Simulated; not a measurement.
# S2NO: ab initio molecular dynamics, part 2 of 2

Aim: for S2NO, follow short trajectories in a supercell.

DFT PBE+D3(BJ), scalar-relativistic, plane waves, PAW. The steps go on from the part before.

### Step 7. Molecular dynamics, 900 K

82 steps of 2 fs with a Langevin thermostat, velocities drawn for 900 K, at 1.02 times the reference volume. The positions go on from an earlier stage's last frame.

input.yaml reads:

```yaml
crystal:
  lattice:
    - [2.4293260643, 7.7625501035, -0.1809921055]
    - [8.2921918705, 0.0462661689, -0.012860221]
    - [0.4904994154, 3.7671517315, -9.735276042]
  atoms:
    - { symbol: S, position: [0.9910829425, 0.6404241066, 0.3394256697] }
    - { symbol: S, position: [0.980324511, 0.1429258606, 0.3787146883] }
    - { symbol: S, position: [0.2146072669, 0.888303558, 0.7203089661] }
    - { symbol: S, position: [0.1946176175, 0.4346808525, 0.7293226365] }
    - { symbol: S, position: [0.812823454, 0.0884829265, 0.2860578087] }
    - { symbol: S, position: [0.7976312632, 0.5838250481, 0.2821235119] }
    - { symbol: S, position: [0.6588616415, 0.0392546642, 0.6636934088] }
    - { symbol: S, position: [0.6555427359, 0.5222140049, 0.6758805924] }
    - { symbol: S, position: [0.7517707674, 0.6638726571, 0.0163161061] }
    - { symbol: S, position: [0.7658012767, 0.1624742539, 0.0321690673] }
    - { symbol: S, position: [0.2681289718, 0.3165756927, 0.9730226348] }
    - { symbol: S, position: [0.2760297423, 0.7917717187, 0.9746781913] }
    - { symbol: S, position: [0.3522383767, 0.9432196501, 0.318562165] }
    - { symbol: S, position: [0.3697489264, 0.4392821126, 0.2970791373] }
    - { symbol: S, position: [0.0402138452, 0.3849990849, 0.6357899025] }
    - { symbol: S, position: [0.0484240798, 0.8480163339, 0.6229988148] }
    - { symbol: "N", position: [0.8493310541, 0.6579555249, 0.1202372201] }
    - { symbol: "N", position: [0.8590980976, 0.1703537099, 0.1394871986] }
    - { symbol: "N", position: [0.1554812175, 0.9653680131, 0.3063541538] }
    - { symbol: "N", position: [0.1882635444, 0.4822551657, 0.2760889835] }
    - { symbol: "N", position: [0.8301146787, 0.0019596524, 0.7001484646] }
    - { symbol: "N", position: [0.8270878679, 0.5367749017, 0.6997388155] }
    - { symbol: "N", position: [0.1580763058, 0.3305442119, 0.8748063042] }
    - { symbol: "N", position: [0.1766901298, 0.7990379377, 0.8704171403] }
    - { symbol: O, position: [0.6327661957, 0.0604755088, 0.0718995145] }
    - { symbol: O, position: [0.6103146475, 0.5749655004, 0.0507272058] }
    - { symbol: O, position: [0.6504203214, 0.9343379148, 0.5546028898] }
    - { symbol: O, position: [0.6750601528, 0.4024785852, 0.557126199] }
    - { symbol: O, position: [0.3962359079, 0.9017444106, 0.9521671806] }
    - { symbol: O, position: [0.4188212788, 0.3917985313, 0.9450442231] }
    - { symbol: O, position: [0.3718466053, 0.0724564085, 0.4002905585] }
    - { symbol: O, position: [0.4070571988, 0.5476785111, 0.3846338503] }
basis:
  ecutwfc: 420
kpoints:
  mp_grid: { grid: [2, 2, 2], shift: [0.5, 0.5, 0.5] }
hamiltonian:
  xc: pbe
  dispersion: d3bj
scf:
  occupations: { method: fermi_dirac, width: 0.0776 }
  lower_state_search: "off"
  convergence: { dr2_threshold: 1.0e-07 }
output:
  forces: true
  stress: true
md:
  timestep: 2.0
  n_steps: 82
  ensemble: nvt_langevin
  temperature: 900.0
  initial_velocities: maxwell_boltzmann
  seed: 54272
  friction: 0.02
```

Command:

```sh
dft run input.yaml --threads 4 --pin off --max-ram 2560MiB --backend cpu --events-out ev --progress --plain --runs-dir out
```

Standard output (excerpt; [...] marks lines left out):

```text
Warning: md: disabling space-group detection — thermal motion breaks the input geometry's symmetry, so no spatial operation reduces the k-mesh or symmetrises the density; time reversal is kept, so that k and −k are solved as one point where they differ and the mesh holds both, and exact [...]
Warning: output.stress: scf.convergence.dr2_threshold = 1e-7 eV (the SCF's general default) is looser than the 3.2e-9 eV advised for a printed stress (1e-10 eV for each atom of the cell: 32). What an SCF threshold leaves in a stress goes as its square root, and in the free energy as the [...]
Pseudopotentials: kind: paw
Pseudopotential: S, paw, valence charge 6, recommended cutoff 420 eV (normal), S.paw
Pseudopotential: N, paw, valence charge 5, recommended cutoff 420 eV (normal), N.paw
Pseudopotential: O, paw, valence charge 6, recommended cutoff 420 eV (normal), O.paw
Functional definition: PBE
[...]
Crystal: 32 atoms, lattice volume = 619.970 Å³
Basis set: ecut = 420 eV, 12103 PW (Γ), exchange–correlation on 120×120×144 points (8 copies of the dense FFT grid, shifted against one another)
Bands: 124, of which v1, the nominal top of the filled ones, is band 92 counted from 1 (91 counted from 0)
Symmetry: 1 space group operations
k-points: 4 of 8 (time reversal used)
[...]
SCF iter   1: F=—  HF=-22030.445202 eV  |F-HF|=—  |Δ(HF+E_count)|=         —  Δρ=8.03e-3  dr2=5.59e-1  ethr=1.77e-3  ⟨swp⟩=6.5  Hψ=2197  notcnv=0  defer=29
[...]
md step     0: t =     0.00 fs  T =   871.9 K  F+E_penalty+E_count = -22030.28707090 eV  E_kin = 3.606354 eV  P_inst = -0.3574 GPa  (12 SCF iters)
[...]
md step     9: t =    18.00 fs  T =   858.7 K  F+E_penalty+E_count = -22029.62863142 eV  E_kin = 3.551693 eV  P_inst = -0.5049 GPa  (9 SCF iters)
[...]
md step    18: t =    36.00 fs  T =   675.3 K  F+E_penalty+E_count = -22028.93582737 eV  E_kin = 2.793459 eV  P_inst = 0.7819 GPa  (9 SCF iters)
[...]
md step    27: t =    54.00 fs  T =   907.4 K  F+E_penalty+E_count = -22028.92798706 eV  E_kin = 3.753093 eV  P_inst = 0.9001 GPa  (9 SCF iters)
[...]
md step    34: t =    68.00 fs  T =   753.1 K  F+E_penalty+E_count = -22028.53823877 eV  E_kin = 3.115066 eV  P_inst = 1.4355 GPa  (9 SCF iters)
md step    35: t =    70.00 fs  T =   714.3 K  F+E_penalty+E_count = -22028.44069349 eV  E_kin = 2.954484 eV  P_inst = 0.7596 GPa  (8 SCF iters)
```

### Step 8. More of the same log: dynamics (nvt_langevin) at 900 K, volume x 1.02

The log, continued (excerpt; [...] marks lines left out):

```text
md step    36: t =    72.00 fs  T =   622.8 K  F+E_penalty+E_count = -22028.31605345 eV  E_kin = 2.576003 eV  P_inst = 0.1782 GPa  (9 SCF iters)
[...]
md step    47: t =    94.00 fs  T =   747.0 K  F+E_penalty+E_count = -22027.97369385 eV  E_kin = 3.089673 eV  P_inst = 0.3382 GPa  (9 SCF iters)
[...]
md step    58: t =   116.00 fs  T =   730.4 K  F+E_penalty+E_count = -22028.76436801 eV  E_kin = 3.021298 eV  P_inst = -0.0975 GPa  (9 SCF iters)
[...]
md step    69: t =   138.00 fs  T =   701.0 K  F+E_penalty+E_count = -22028.70375267 eV  E_kin = 2.899531 eV  P_inst = 0.8569 GPa  (9 SCF iters)
[...]
md step    80: t =   160.00 fs  T =   579.8 K  F+E_penalty+E_count = -22028.62834343 eV  E_kin = 2.398100 eV  P_inst = 2.0887 GPa  (10 SCF iters)
md step    81: t =   162.00 fs  T =   568.5 K  F+E_penalty+E_count = -22028.58960397 eV  E_kin = 2.351485 eV  P_inst = 1.5899 GPa  (8 SCF iters)
[...]
Free energy (F): -22028.558496 eV
[...]
E sigma→0 (E₀):  -22028.558449 eV
Entropy (-TS):   -0.000094 eV (-0.003 meV/atom)
Fermi energy:    3.078909 eV
[...]
--- Forces (eV/Å), atoms counted from 1 ---
  atom   1  S     -0.48331288     0.28851176     0.14540875
  atom   2  S     -0.01734897    -0.18462344     0.22508553
  atom   3  S     -0.67364518     1.86919495    -1.19521409
  atom   4  S      1.16387110     1.37074829     0.67585618
  atom   5  S     -0.62375632    -0.56707599     1.39835393
  atom   6  S      1.03322940     0.42843111     1.40142591
  atom   7  S      1.07539073     1.32392283    -0.66634215
  atom   8  S      0.19236426    -0.73640478     0.38513182
[...]
--- Stress (GPa, compression-positive) ---
        0.166364      -0.417851      -1.126750
       -0.417850       1.940738      -0.351517
       -1.126750      -0.351518       0.049867
  P = ⅓ Tr σ = 0.7190 GPa (7.190 kbar)
--- Band table (eV) ---
[...]
--- MD trajectory: 82 steps, t = 0.0 → 164.0 fs ---
  final state: T = 618.2 K   F+E_penalty+E_count = -22028.55849633 eV   E_kin = 2.557089 eV
```

Run time: 7.1 min. Hardware: 4 threads of Intel Xeon at 2.30GHz, shared host; peak memory 1.8 GiB.

### Step 9. Along the run

Every 4 steps (energy changes from step 0; pressure with its kinetic part):

```csv
time (fs),T (K),potential (meV/atom),pressure (GPa)
0.0,872,0.0,-0.4
8.0,651,29.3,-0.2
16.0,825,23.0,-0.7
24.0,986,14.0,0.7
32.0,845,24.3,1.2
40.0,714,46.4,-0.3
48.0,693,46.4,-0.8
56.0,1046,35.8,1.5
64.0,836,53.0,2.6
72.0,623,61.6,0.2
80.0,850,59.5,0.4
88.0,962,48.6,0.9
96.0,627,76.9,-0.1
104.0,589,66.5,-2.0
112.0,693,54.9,-1.1
120.0,675,60.2,1.6
128.0,772,40.3,2.2
136.0,697,45.1,1.0
144.0,883,39.1,0.7
152.0,638,50.2,2.6
160.0,580,51.8,2.1
```

Positions and forces at chosen times:

```xyz
32
Lattice="2.429 7.763 -0.181 8.292 0.046 -0.013 0.490 3.767 -9.735" Properties=species:S:1:pos:R:3:forces:R:3 pbc="T T T" time_fs=164.0 T_K=618
S     7.950    9.215   -3.410   -0.483    0.289    0.145
S     4.053    9.225   -3.814   -0.017   -0.185    0.225
S     8.205    4.141   -6.872   -0.674    1.869   -1.195
S     3.828    4.327   -7.000    1.164    1.371    0.676
S     3.085    7.509   -3.284   -0.624   -0.567    1.398
S     6.929    7.586   -2.669    1.033    0.428    1.401
S     2.112    7.667   -6.969    1.075    1.324   -0.666
S     6.492    7.901   -6.426    0.192   -0.736    0.385
S     7.363    6.452   -0.013   -1.986   -3.121   -0.141
S     3.622    5.988   -0.728   -0.140    0.149    1.862
S     3.428    6.193   -9.041    0.983   -0.541    0.482
S     7.437    5.800   -9.284    0.219    0.249   -0.276
S     9.228    4.118   -2.686   -1.265    1.676    0.091
S     4.767    4.252   -3.201   -0.451    0.307    0.683
S     3.082    2.595   -6.363   -1.126    0.350    0.298
S     7.277    2.542   -6.194    0.943   -0.591   -0.920
N     7.708    7.441   -1.082    0.063    1.968   -2.541
N     3.472    7.167   -1.617    1.090    2.308   -2.932
N     9.217    2.609   -2.591    0.191   -1.075   -0.034
N     4.743    2.860   -2.585   -0.020   -1.753    0.438
N     2.493    9.175   -7.282   -0.993   -1.025    0.850
N     6.837    9.397   -6.793   -0.744   -1.282   -0.313
N     3.003    4.792   -8.329    0.331    1.269   -1.304
N     7.253    4.551   -8.382    1.226    0.100    1.465
O     2.695    4.894   -0.970   -0.501   -1.678   -0.022
O     6.363    5.386   -0.482    1.161    1.174    0.987
O     9.229    7.608   -6.128   -0.951   -0.592    1.105
O     5.179    7.647   -5.749    0.684    0.318   -0.425
O     8.471    6.861   -9.090   -0.336   -0.818    0.331
O     4.643    6.951   -8.506   -1.521   -1.245   -0.644
O     1.265    4.777   -3.933    0.563   -0.319   -0.080
O     5.459    4.436   -4.461    0.911    0.380   -1.331
```

Pair distribution functions g(r) over the second half, up to half the cell's height:

```csv
r (Å),N-S,O-S,S-S,N-O
1.35,0.0,0.0,0.0,0.0
1.45,1.8,9.1,0.0,0.0
1.55,9.6,4.9,0.0,0.0
1.65,7.8,0.0,0.0,0.0
1.75,3.5,0.0,0.0,0.0
1.85,0.8,0.0,0.0,0.0
1.95,0.1,0.0,0.7,0.0
2.05,0.0,0.0,1.9,0.0
2.15,0.0,0.0,0.8,0.0
2.25,0.0,0.0,0.1,0.0
2.35,0.0,0.1,0.0,0.1
2.45,0.0,0.1,0.0,0.7
2.55,0.0,0.2,0.0,3.6
2.65,0.0,0.2,0.2,4.3
2.75,0.3,0.7,1.1,0.5
2.85,0.8,1.3,1.5,0.0
2.95,0.9,1.4,1.2,0.0
3.05,1.4,1.8,0.3,0.2
3.15,0.7,2.0,0.1,0.1
3.25,0.8,2.1,0.3,0.5
3.35,0.8,2.2,0.1,2.0
3.45,0.7,1.3,0.2,2.2
```

### Step 10. A check of the last frame with more k-points

input.yaml reads:

```yaml
crystal:
  lattice:
    - [2.4293260643, 7.7625501035, -0.1809921055]
    - [8.2921918705, 0.0462661689, -0.012860221]
    - [0.4904994154, 3.7671517315, -9.735276042]
  atoms:
    - { symbol: S, position: [0.0229964389, 0.639456207, 0.330415075] }
    - { symbol: S, position: [0.0064086922, 0.1719222077, 0.372858058] }
    - { symbol: S, position: [0.1878640941, 0.8930219717, 0.7011732973] }
    - { symbol: S, position: [0.20849161, 0.3582788719, 0.7146978549] }
    - { symbol: S, position: [0.8102843182, 0.1156337259, 0.3221420904] }
    - { symbol: S, position: [0.8488347551, 0.5717437993, 0.2576088588] }
    - { symbol: S, position: [0.6459382944, 0.0238221736, 0.7038424525] }
    - { symbol: S, position: [0.7009815306, 0.5392973097, 0.6463790417] }
    - { symbol: S, position: [0.8346043239, 0.6443170405, 0.9849276598] }
    - { symbol: S, position: [0.7406369267, 0.216169059, 0.0607112885] }
    - { symbol: S, position: [0.3489134134, 0.2566532955, 0.9218644017] }
    - { symbol: S, position: [0.2828965956, 0.7580013761, 0.9473841076] }
    - { symbol: S, position: [0.394934892, 0.9813737932, 0.2672739734] }
    - { symbol: S, position: [0.3893020635, 0.4418479157, 0.3210342604] }
    - { symbol: S, position: [0.0154696359, 0.3285625274, 0.652845547] }
    - { symbol: S, position: [0.0144280393, 0.8357552295, 0.6349058945] }
    - { symbol: "N", position: [0.9093939566, 0.6576246031, 0.0933404015] }
    - { symbol: "N", position: [0.8495614177, 0.1609106571, 0.1500489959] }
    - { symbol: "N", position: [0.2033172755, 0.0365079902, 0.260994882] }
    - { symbol: "N", position: [0.2391614278, 0.4865560255, 0.2604666381] }
    - { symbol: "N", position: [0.8263644908, 0.015201192, 0.7326182864] }
    - { symbol: "N", position: [0.8770193576, 0.5273059287, 0.680792394] }
    - { symbol: "N", position: [0.2026327964, 0.2523803554, 0.8514463942] }
    - { symbol: "N", position: [0.165776987, 0.7753749276, 0.8569140017] }
    - { symbol: O, position: [0.5865623328, 0.1479103125, 0.08852561] }
    - { symbol: O, position: [0.6728750828, 0.568028242, 0.0362493856] }
    - { symbol: O, position: [0.6760767185, 0.8785443483, 0.6157502131] }
    - { symbol: O, position: [0.7027760309, 0.3845807765, 0.576982656] }
    - { symbol: O, position: [0.4301190335, 0.84082767, 0.9246578233] }
    - { symbol: O, position: [0.4737278333, 0.3700030608, 0.8644324096] }
    - { symbol: O, position: [0.4231365943, 0.0051154735, 0.3961019314] }
    - { symbol: O, position: [0.3494063462, 0.5292481766, 0.4510276875] }
basis:
  ecutwfc: 420
kpoints:
  mp_grid: { grid: [4, 4, 4] }
hamiltonian:
  xc: pbe
  dispersion: d3bj
scf:
  occupations: { method: fermi_dirac, width: 0.0776 }
output:
  forces: true
  stress: true
  eigenvalues: true
  populations: true
```

Command:

```sh
dft run input.yaml --threads 4 --pin off --max-ram 2560MiB --backend cpu --events-out ev --progress --plain --runs-dir out
```

Standard output (excerpt; [...] marks lines left out):

```text
[...]
[... 5 set-up lines as earlier in the session ...]
[...]
Crystal: 32 atoms, lattice volume = 619.970 Å³
Basis set: ecut = 420 eV, 12103 PW (Γ), exchange–correlation on 120×120×144 points (8 copies of the dense FFT grid, shifted against one another)
Bands: 124, of which v1, the nominal top of the filled ones, is band 92 counted from 1 (91 counted from 0)
[... 2 set-up lines as earlier in the session ...]
k-points: 36 of 64 (time reversal used)
[...]
  P = ⅓ Tr σ = 0.7184 GPa (7.184 kbar)
--- Band table (eV; the first three rows and the last of 36) ---
[...]
--- Löwdin populations: 32 sites ---
  site symbol       q [e]
     0      S      5.6269
     1      S      5.6108
     2      S      5.6618
     3      S      5.5228
     4      S      5.6471
     5      S      5.6404
     6      S      4.7320
     7      S      4.7525
     8      S      4.7202
     9      S      4.6233
    10      S      4.8429
    11      S      4.7232
    12      S      4.6793
    13      S      4.6817
    14      S      5.5694
    15      S      5.6033
    16      N      5.5887
    17      N      5.6364
    18      N      5.6259
    19      N      5.6061
    20      N      5.5798
    21      N      5.5802
    22      N      5.5932
    23      N      5.5890
    24      O      6.6668
    25      O      6.6646
    26      O      6.6410
    27      O      6.6324
    28      O      6.6398
    29      O      6.6449
    30      O      6.6564
    31      O      6.6459
  spilling = 0.018322 (of n_electrons = 184.000000)
```

Wall time 87 s (4 threads of Intel Xeon at 2.30GHz, shared host); peak memory 2.1 GiB.

Per atom:

```csv
atom,Löwdin electrons
S1,5.63
S2,5.61
S3,5.66
S4,5.52
S5,5.65
S6,5.64
S7,4.73
S8,4.75
S9,4.72
S10,4.62
S11,4.84
S12,4.72
S13,4.68
S14,4.68
S15,5.57
S16,5.60
N17,5.59
N18,5.64
N19,5.63
N20,5.61
N21,5.58
N22,5.58
N23,5.59
N24,5.59
O25,6.67
O26,6.66
O27,6.64
O28,6.63
O29,6.64
O30,6.64
O31,6.66
O32,6.65
```

The Löwdin counts miss 3.37 of the 184 electrons, which the atomic orbitals do not span, so they are no charges.

Against the trajectory's mesh the free energy moves by +0.0 meV/atom and the forces by up to 0.006 eV/Å.

### Step 11. Results

This closing draws on all 2 parts.

```
                                                quantity                      value
               mean temperature, second half (300 K run)         296 K, spread 44 K
                  mean pressure, second half (300 K run)                    0.1 GPa
mean potential energy above the perfect cell (300 K run)                30 meV/atom
       mean square move, first to last frame (300 K run)  N 0.05, O 0.07, S 0.04 Å²
               mean temperature, second half (900 K run)        723 K, spread 117 K
                  mean pressure, second half (900 K run)                    0.8 GPa
mean potential energy above the perfect cell (900 K run)                94 meV/atom
       mean square move, first to last frame (900 K run)  N 0.20, O 0.38, S 0.21 Å²
```

What this shows: Over the second half of the 300 K run the temperature averages 296 K, with a standard deviation of 44 K. Among the stored frames no atom gets farther than 0.5 Å from its first place (drift of the whole removed), against a shortest distance of 1.48 Å, so within this short run the atoms stay near their sites. The coarse mesh of the trajectory leaves force errors of up to 0.00 eV/Å. Over the second half of the 900 K run the temperature averages 723 K, with a standard deviation of 117 K. Among the stored frames no atom gets farther than 1.1 Å from its first place (drift of the whole removed), against a shortest distance of 1.47 Å, so some atoms may be leaving their sites.
